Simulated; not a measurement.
# Te4Mo3: structure and electronic properties, part 2 of 2

The task, for Te4Mo3: find the equilibrium cell.

DFT PBE, scalar-relativistic, plane waves, PAW.

## 4. Second relaxation

The input, input.yaml:

```yaml
crystal:
  lattice:
    - [5.1710661086, 2.9855164098, 3.9943183566]
    - [-5.1710661086, 2.9855164098, 3.9943183566]
    - [0.0, -5.9710328197, 3.9943183565]
  atoms:
    - { symbol: Te, position: [0.2845877057, 0.2845877057, 0.2845877057] }
    - { symbol: Te, position: [0.7154122943, 0.7154122943, 0.7154122943] }
    - { symbol: Te, position: [0.882308824, 0.6176564079, 0.2405272267] }
    - { symbol: Te, position: [0.2405272267, 0.882308824, 0.6176564079] }
    - { symbol: Te, position: [0.6176564079, 0.2405272267, 0.882308824] }
    - { symbol: Te, position: [0.117691176, 0.3823435921, 0.7594727733] }
    - { symbol: Te, position: [0.7594727733, 0.117691176, 0.3823435921] }
    - { symbol: Te, position: [0.3823435921, 0.7594727733, 0.117691176] }
    - { symbol: Mo, position: [0.9529239887, 0.25228089, 0.0806298525] }
    - { symbol: Mo, position: [0.0806298525, 0.9529239887, 0.25228089] }
    - { symbol: Mo, position: [0.25228089, 0.0806298525, 0.9529239887] }
    - { symbol: Mo, position: [0.0470760113, 0.74771911, 0.9193701475] }
    - { symbol: Mo, position: [0.9193701475, 0.0470760113, 0.74771911] }
    - { symbol: Mo, position: [0.74771911, 0.9193701475, 0.0470760113] }
basis:
  ecutwfc: 420
kpoints:
  mp_grid: { grid: [6, 6, 6] }
hamiltonian:
  xc: pbe
scf:
  occupations: { method: gaussian, width: 0.1 }
output:
  forces: true
  stress: true
  eigenvalues: true
  write_density: true
  write_potential: true
  elf: true
  volumetric_format: npy
relax:
  adjacent_minimum: "off"
  f_tol: 0.005
  max_steps: 80
  cell: { stress_tol: 0.05 }
```

Command:

```sh
dft run input.yaml --threads 8 --pin off --max-ram 22528MiB --backend cpu --events-out ev --progress --plain --runs-dir out
```

The log of the run:

```text
Warning: RAYON_NUM_THREADS=8 ignored (pool sized by the plan → 8); use --threads N
Engine: dft, aarch64-unknown-linux-gnu
Pseudopotentials: kind: paw
Pseudopotential: Te, paw, valence charge 16, recommended cutoff 420 eV (normal), Te.paw
Pseudopotential: Mo, paw, valence charge 14, recommended cutoff 420 eV (normal), Mo.paw
Functional definition: PBE
  parameter kappa = 0.804
  parameter beta = 0.06672455060314922
  exchange = pbe_x(kappa = kappa, mu = beta*pi^2/3)
  correlation = pbe_c(beta = beta)
Crystal: 14 atoms, lattice volume = 369.993 Å³
Basis set: ecut = 420 eV, 7189 PW (Γ), exchange–correlation on 100×100×100 points (8 copies of the dense FFT grid, shifted against one another)
Bands: 128, of which v1, the nominal top of the filled ones, is band 106 counted from 1 (105 counted from 0)
Symmetry: 6 space group operations
Space group: R-3 (ITA 148), of the structure as read, at distance tolerance 7.2e-5 Å
k-points: 40 of 216
Non-local potential: Te, projectors of the file, l = 0: 2, l = 1: 2, l = 2: 2, l = 3: 2
Non-local potential: Mo, projectors of the file, l = 0: 3, l = 1: 2, l = 2: 2, l = 3: 1
PAW form: soft (Blöchl's): semilocal exchange-correlation on the pseudo side does not see the compensation charge
PAW one-centre angular grid: Te, 590 points (default); XC on 64 Gauss nodes
PAW one-centre angular grid: Mo, 590 points (default); XC on 64 Gauss nodes
Initial density: superposition of atomic densities (neutral atoms: chi_scale 0, normalization atom), corrected by the library's trained network
Initial wavefunctions: pseudopotential atomic-orbital guess
Functional: x = pbe(κ = 0.804, μ = 0.2195149727645171), c = pbe(β = 0.06672455060314922)
SCF iter   1: F=—  HF=-85579.271347 eV  |F-HF|=—  |Δ(HF+E_count)|=         —  Δρ=4.88e-3  dr2=8.23e-2  ethr=1.77e-3  ⟨swp⟩=6.0  Hψ=18760  notcnv=0  defer=3
preconditioner: auto → LDOS  [metal: Δε(μ)=0.037 eV  Ē_g=6.611 eV  σ=0.100 eV  W_gap=0.20  n_scr=86 (ndim 8)  ℏωp=17.7 eV  f_vac=0.071  D(μ)=5.45/eV (n_scr^D=26)  β→1.0]
SCF iter   2: F=—  HF=-85579.295888 eV  |F-HF|=—  |Δ(HF+E_count)|=   2.45e-2  Δρ=2.14e-3  dr2=6.56e-2  ethr=3.88e-5  ⟨swp⟩=2.0  Hψ=8151  notcnv=0  defer=108
SCF iter   3: F=—  HF=-85579.285867 eV  |F-HF|=—  |Δ(HF+E_count)|=   1.00e-2  Δρ=7.72e-4  dr2=7.55e-3  ethr=3.10e-5  ⟨swp⟩=2.0  Hψ=6671  notcnv=0  defer=108
SCF iter   4: F=—  HF=-85579.284829 eV  |F-HF|=—  |Δ(HF+E_count)|=   1.04e-3  Δρ=1.99e-4  dr2=2.24e-4  ethr=3.56e-6  ⟨swp⟩=2.0  Hψ=6671  notcnv=0  defer=108
SCF iter   5: F=—  HF=-85579.284828 eV  |F-HF|=—  |Δ(HF+E_count)|=   1.02e-6  Δρ=3.80e-5  dr2=5.03e-6  ethr=1.06e-7  ⟨swp⟩=2.0  Hψ=6105  notcnv=0  defer=108
SCF iter   6: F=—  HF=-85579.285054 eV  |F-HF|=—  |Δ(HF+E_count)|=   2.26e-4  Δρ=9.91e-6  dr2=2.43e-7  ethr=2.37e-9  ⟨swp⟩=2.0  Hψ=7693  notcnv=0  defer=55
SCF iter   7: F=-85579.285054 eV  HF=-85579.285054 eV  |F-HF|=7.16e-9  |Δ(HF+E_count)|=   3.06e-7  Δρ=2.75e-6  dr2=2.01e-8  ethr=4.72e-11  ⟨swp⟩=15.1  Hψ=36937  notcnv=0
SCF 1 converged in 7 iterations: F = -85579.285054 eV  dr2 = 2.01e-8
relax step   1: F+E_penalty+E_count = -85579.28505444 eV  Δ(F+E_penalty+E_count) = +0.000e0 eV  max|allowed force component| = 2.334e-2 eV/Å  Δτ_max = 0.0000 Å  P = -0.013 GPa  Ω = 369.993 Å³  (7 SCF iters, dr2 threshold 1.00e-7 eV, accepted)
[... 11 lines left out ...]
relax step   2: F+E_penalty+E_count = -85579.28543641 eV  Δ(F+E_penalty+E_count) = -3.820e-4 eV  max|allowed force component| = 1.533e-2 eV/Å  Δτ_max = 0.0084 Å  P = -0.009 GPa  Ω = 368.905 Å³  energy of the carried Pulay correction = +1.989e-4 eV  (5 SCF iters, dr2 threshold 3.41e-8 eV, accepted)
[... 9 lines left out ...]
relax step   3: F+E_penalty+E_count = -85579.28549468 eV  Δ(F+E_penalty+E_count) = -5.827e-5 eV  max|allowed force component| = 1.388e-3 eV/Å  Δτ_max = 0.0032 Å  P = +0.002 GPa  Ω = 369.393 Å³  energy of the carried Pulay correction = +1.096e-4 eV  (5 SCF iters, dr2 threshold 1.47e-8 eV, accepted)
[... 10 lines left out ...]
relax step   4: F+E_penalty+E_count = -85579.28540128 eV  Δ(F+E_penalty+E_count) = +9.340e-5 eV  max|allowed force component| = 1.390e-3 eV/Å  Δτ_max = 0.0000 Å  P = +0.002 GPa  Ω = 369.393 Å³  stress off target by 2.12e-3 GPa  SCF on the basis re-selected at this cell (its energy is not comparable with the rows above)  (5 SCF iters)
basis re-selected at this cell: Δ(F+E_penalty+E_count) = +9.340e-5 eV, ΔP = +0.000 GPa vs the last step (what re-selecting the basis moved, of the pressure what is left beyond the Pulay correction that the steps carried, after the strain that the cell walked since its last selection, with what the two solves' SCF thresholds leave and, on support functions, any second-order correction that the steps lacked; it is no measure of the basis error at this ecutwfc). The dense FFT grid was sized anew with the basis: this SCF ran on 48×48×48 points, the steps before it on 50×50×50, so part of this shift can come from that change (see relax.cell in the input reference). This SCF's stress stands 2.12e-3 GPa from its target on what of the cell is left free (relax.cell.stress_tol is 5.00e-2 GPa) and its largest allowed force component is 1.39e-3 eV/Å (relax.f_tol is 5.00e-3 eV/Å): within both
SCF converged after 5 iterations
Free energy (F): -85579.285401 eV
Harris-Foulkes:  -85579.285401 eV  (|F-HF|=8.73e-11)
Internal energy: -85579.256510 eV  (E = F + TS)
E sigma→0 (E₀):  -85579.270955 eV
Entropy (-TS):   -0.028892 eV (-2.064 meV/atom)
Fermi energy:    11.218565 eV
--- Per-component energies (eV) ---
  E_band       = -2853.883237
  E_kinetic    = 4096.555966
  E_local      = -20824.035722  (includes V_loc(G=0)·N_el)
  E_nonlocal   = -1617.647096
  E_hartree    = 10804.856419
  E_xc         = -2094.986355
  E_vxc        = -2207.100714  (∫ρ·V_xc dr)
  E_paw        = -56511.899387  (= ΣΔE_a)
  E_vpaw       = -3911.366154  (= ΣTr[D̂ρ^β])
  E_aug_tail   = -0.001249  (compensation charges beyond the density's cutoff)
  E_ewald      = -19432.099086
  E_smearing   = -0.028892  (= −TS)
  E_closure    = 0.000000  (closes the sum)
  Σ components = -85579.285401   (vs F -85579.285401, Δ=0.00e0)
--- Forces (eV/Å), atoms counted from 1 ---
  atom   1  Te    -0.00000000    -0.00000000     0.00139001
  atom   2  Te     0.00000000     0.00000000    -0.00139001
  atom   3  Te    -0.00032369    -0.00119014    -0.00050580
  atom   4  Te     0.00119254     0.00031475    -0.00050580
  atom   5  Te    -0.00086885     0.00087539    -0.00050580
  atom   6  Te     0.00032369     0.00119014     0.00050580
  atom   7  Te    -0.00119254    -0.00031475     0.00050580
  atom   8  Te     0.00086885    -0.00087539     0.00050580
  atom   9  Mo    -0.00038083    -0.00070940    -0.00063728
  atom  10  Mo     0.00080477     0.00002489    -0.00063728
  atom  11  Mo    -0.00042394     0.00068451    -0.00063728
  atom  12  Mo     0.00038083     0.00070940     0.00063728
  atom  13  Mo    -0.00080477    -0.00002489     0.00063728
  atom  14  Mo     0.00042394    -0.00068451     0.00063728
  max |Σ_I F_I| component: 2.39e-18 eV/Å
--- Stress (GPa, compression-positive) ---
        0.001824       0.000000       0.000000
       -0.000000       0.001824      -0.000000
        0.000000      -0.000000       0.002117
  P = ⅓ Tr σ = 0.0019 GPa (0.019 kbar)
--- Band table (eV; the first three rows and the last of 40) ---
  k-point 0: bands = ["-49.4174", "-49.3185", "-49.2928", "-49.2928", "-49.2448", "-49.2448", "-25.3496", "-25.3483", "-25.3483", "-25.3456", "-25.3444", "-25.3444", "-25.3375", "-25.3363", "-25.3363", "-25.3360", "-25.3357", "-25.3357", "-25.3285", "-25.3246", "-25.3246", "-25.3244", "-25.3230", "-25.3230", "-25.2916", "-25.2916", "-25.2905", "-25.2898", "-25.2898", "-25.2894", "-25.2859", "-25.2856", "-25.2844", "-25.2844", "-25.2838", "-25.2838", "-25.2327", "-25.2327", "-25.2325", "-25.2325", "-25.2164", "-25.2164", "-25.2158", "-25.2158", "-25.2100", "-25.2097", "-23.9020", "-23.7736", "-23.7269", "-23.7182", "-23.7182", "-23.7085", "-23.7085", "-23.4023", "-23.4023", "-23.3445", "-23.1905", "-23.1905", "-23.1806", "-23.1737", "-23.1009", "-23.1009", "-23.0978", "-23.0978", "-0.9769", "0.2662", "0.2662", "0.3997", "0.5388", "0.5554", "0.5554", "0.8792", "6.2961", "6.2961", "6.4790", "6.8663", "6.8663", "6.9735", "7.3586", "7.4498", "7.5051", "7.5051", "7.9062", "7.9062", "8.0510", "8.3445", "8.3445", "8.5829", "8.9954", "8.9954", "9.4412", "9.5957", "9.5957", "9.5985", "9.8040", "9.8750", "9.8750", "9.9665", "9.9665", "10.2538", "10.3675", "10.3675", "10.6399", "11.0191", "11.0191", "11.1233", "11.7876", "11.7876", "12.8187", "12.8187", "12.8906", "12.8906", "13.1802", "13.3254", "13.7077", "13.8701", "13.8701", "14.1191", "14.1191", "14.2469", "14.3571", "14.3571", "14.4202", "14.7510", "14.7510", "15.5496", "15.6130", "16.6932"]
[... 3 lines left out ...]
--- Relaxed structure (3 steps of the walk, 3 accepted, 1 SCFs on fresh bases) ---
  F+E_penalty+E_count = -85579.28540128 eV   max|allowed force component| = 1.390e-3 eV/Å   (the final SCF, on the basis selected at the relaxed cell)
  cell:  # Å, volume = 369.3926 Å³
    - [5.169537884788079, 2.9846340893294414, 3.9901947302667673]
    - [-5.169537884788079, 2.9846340893294414, 3.9901947302667673]
    - [5.735574189034268e-20, -5.969268178775657, 3.9901947301794207]
  atoms:
    - { symbol: Te, position: [0.28501759140359734, 0.28501759140359734, 0.28501759140359734] }
    - { symbol: Te, position: [0.7149824085964027, 0.7149824085964027, 0.7149824085964028] }
    - { symbol: Te, position: [0.8825924809779219, 0.6176156335267671, 0.24073444915221853] }
    - { symbol: Te, position: [0.24073444915221853, 0.8825924809779219, 0.6176156335267673] }
    - { symbol: Te, position: [0.617615633526767, 0.24073444915221842, 0.882592480977922] }
    - { symbol: Te, position: [0.11740751902207802, 0.38238436647323293, 0.7592655508477816] }
    - { symbol: Te, position: [0.7592655508477815, 0.11740751902207813, 0.38238436647323293] }
    - { symbol: Te, position: [0.38238436647323293, 0.7592655508477815, 0.11740751902207813] }
    - { symbol: Mo, position: [0.9531534245750402, 0.2526285674079124, 0.08086840304251153] }
    - { symbol: Mo, position: [0.08086840304251142, 0.9531534245750399, 0.2526285674079123] }
    - { symbol: Mo, position: [0.2526285674079123, 0.08086840304251142, 0.9531534245750402] }
    - { symbol: Mo, position: [0.046846575424959847, 0.7473714325920877, 0.9191315969574887] }
    - { symbol: Mo, position: [0.9191315969574885, 0.04684657542495996, 0.7473714325920878] }
    - { symbol: Mo, position: [0.7473714325920875, 0.9191315969574883, 0.046846575424959847] }
```

Run time: 76 s. Hardware: 8 threads of Arm Neoverse V1, shared host; peak memory 2.8 GiB.

Step by step:

| step | E - E(step 1) (eV/cell) | largest force component (eV/Å) | pressure (GPa) | volume (Å³) |
| --- | --- | --- | --- | --- |
| 1 | 0.0000 | 0.0233 | -0.01 | 369.99 |
| 2 | -0.0004 | 0.0153 | -0.01 | 368.90 |
| 3 | -0.0004 | 0.0014 | 0.00 | 369.39 |
| 4 | -0.0003 | 0.0014 | 0.00 | 369.39 |

Step 1 is the start. Step 4 repeats the geometry before it on a plane-wave basis chosen anew for that cell, so its energy need not be comparable with the rows above.

|  | before | after | change |
| --- | --- | --- | --- |
| a (Å) | 7.184 | 7.180 | -0.1 % |
| b (Å) | 7.184 | 7.180 | -0.1 % |
| c (Å) | 7.184 | 7.180 | -0.1 % |
| α (°) | 92.08 | 92.11 | 0.0 % |
| β (°) | 92.08 | 92.11 | 0.0 % |
| γ (°) | 92.08 | 92.11 | 0.0 % |
| volume (Å³/atom) | 26.43 | 26.39 | -0.2 % |
| shortest distance (Å) | 2.691 | 2.691 | 0.0 % |
| space group (0.01 Å) | R-3 | R-3 | same |

Forces and stress were held to the start's 6 operations: a distortion of lower symmetry was not tested.

Density in a lattice plane of the grid's cell (edges 7.18 and 7.18 Å, at 0.241 of the third edge), which holds Te and Mo.

Ten even steps from ' ' (0.02 e/Å³) to '@' (14.85 e/Å³):
```
                          ..--==::              
                          --%%@@**..            
                          ::##%%++..            
                            ::::..              
                                                
                                                
                                                
                                                
                                                
                                                
                                                
                                                
            ::::..                              
          ::++##==..                            
          ..++**--..                            
            ....                                
::..                                      ..::--
==::                                      ::====
--..                                      ::====
..                                        ..::::
```
Columns run along the first of these edges and rows up along the second, over one cell in 24 and 20 even steps from the bottom left corner. Atoms in the plane (fractional): Te at (0.62, 0.88), Mo at (0.95, 0.08).

ELF in the same plane.

Ten even steps from ' ' (0.01) to '@' (0.72):
```
--::====--::::::::::++%%##++::..::++##**::::====
====++++==--::::::--**%%**::      --****==------
************++--::--**%%##--      ==****++====++
********######++----++%%##**==--==**##**------++
####******####++::..--##@@%%######%%%%++::::--++
%%%%########**==..  ..==%%@@@@@@@@##++--..::--**
%%%%%%####**==::      ..--++++++==--::....::--++
++******==--..                ....::::--::::::==
::::::::............          ::==**####**==::::
        ..::==****++--..    --##@@@@%%%%%%##==::
..  ..--++##%%%%@@@@%%==....++@@@@%%%%##%%%%**--
....--**##########%%@@##::::**@@@@%%######%%##==
::--++##**++----==##%%%%--::++@@@@########%%##==
::==####**--    ..++##%%==..--##%%%%%%%%%%%%**--
::--**##**--    ::++##%%==....--**##%%%%##==::..
++----****++====++**%%##--    ..::--====----==++
@@**::==####**####%%%%++..    ....::::::--##@@@@
@@%%----++**########++--::--==++++==--::++@@%%**
@@@@========----------==++######%%%%++::==@@%%##
%%++--====::::::::::--**%%##******##%%==::**@@@@
```
Columns run along the first of these edges and rows up along the second, over one cell in 24 and 20 even steps from the bottom left corner. Atoms in the plane (fractional): Te at (0.62, 0.88), Mo at (0.95, 0.08).

Both are smooth fields of the valence electrons: close to the nuclei they are not physical.

Outside the cores ELF peaks at 0.79 beside Te, off the lines to its neighbours, 1.4 Å from Te; 0.65 on the Te–Mo line, 1.3 Å from Te.

## 5. Outcome

What follows sums up all 2 parts. Changes of volume or cell count from the first structure of part 1.

| quantity | value |
| --- | --- |
| relaxed cell (conventional) | a = 10.339 Å, b = 10.339 Å, c = 11.971 Å, α = 90.00°, β = 90.00°, γ = 120.00° |
| space group (0.01 Å) | R-3 (No. 148) |
| volume | 26.39 Å³/atom |
| formation energy (elements from runs with the same settings, not shown) | -0.25 eV/atom |

In words: Relaxation raised the volume by 5.8 %. PBE usually gives cells somewhat too large. Against the measured lattice constant a of Te4Mo3, 10.179 Å (quoted in “Superconducting properties of pseudobinary telluride Chevrel Phase Mo4Re2Te8”, 2022, arxiv:2206.02515), the calculated 10.339 Å is off by +1.6 %. Against the measured lattice constant c of Te4Mo3, 11.674 Å (quoted in “Superconducting properties of pseudobinary telluride Chevrel Phase Mo4Re2Te8”, 2022, arxiv:2206.02515), the calculated 11.971 Å is off by +2.5 %. That is the cell relaxed with PBE, without thermal expansion or zero-point motion. These runs have no spin-orbit coupling; with Te it would split and shift bands.
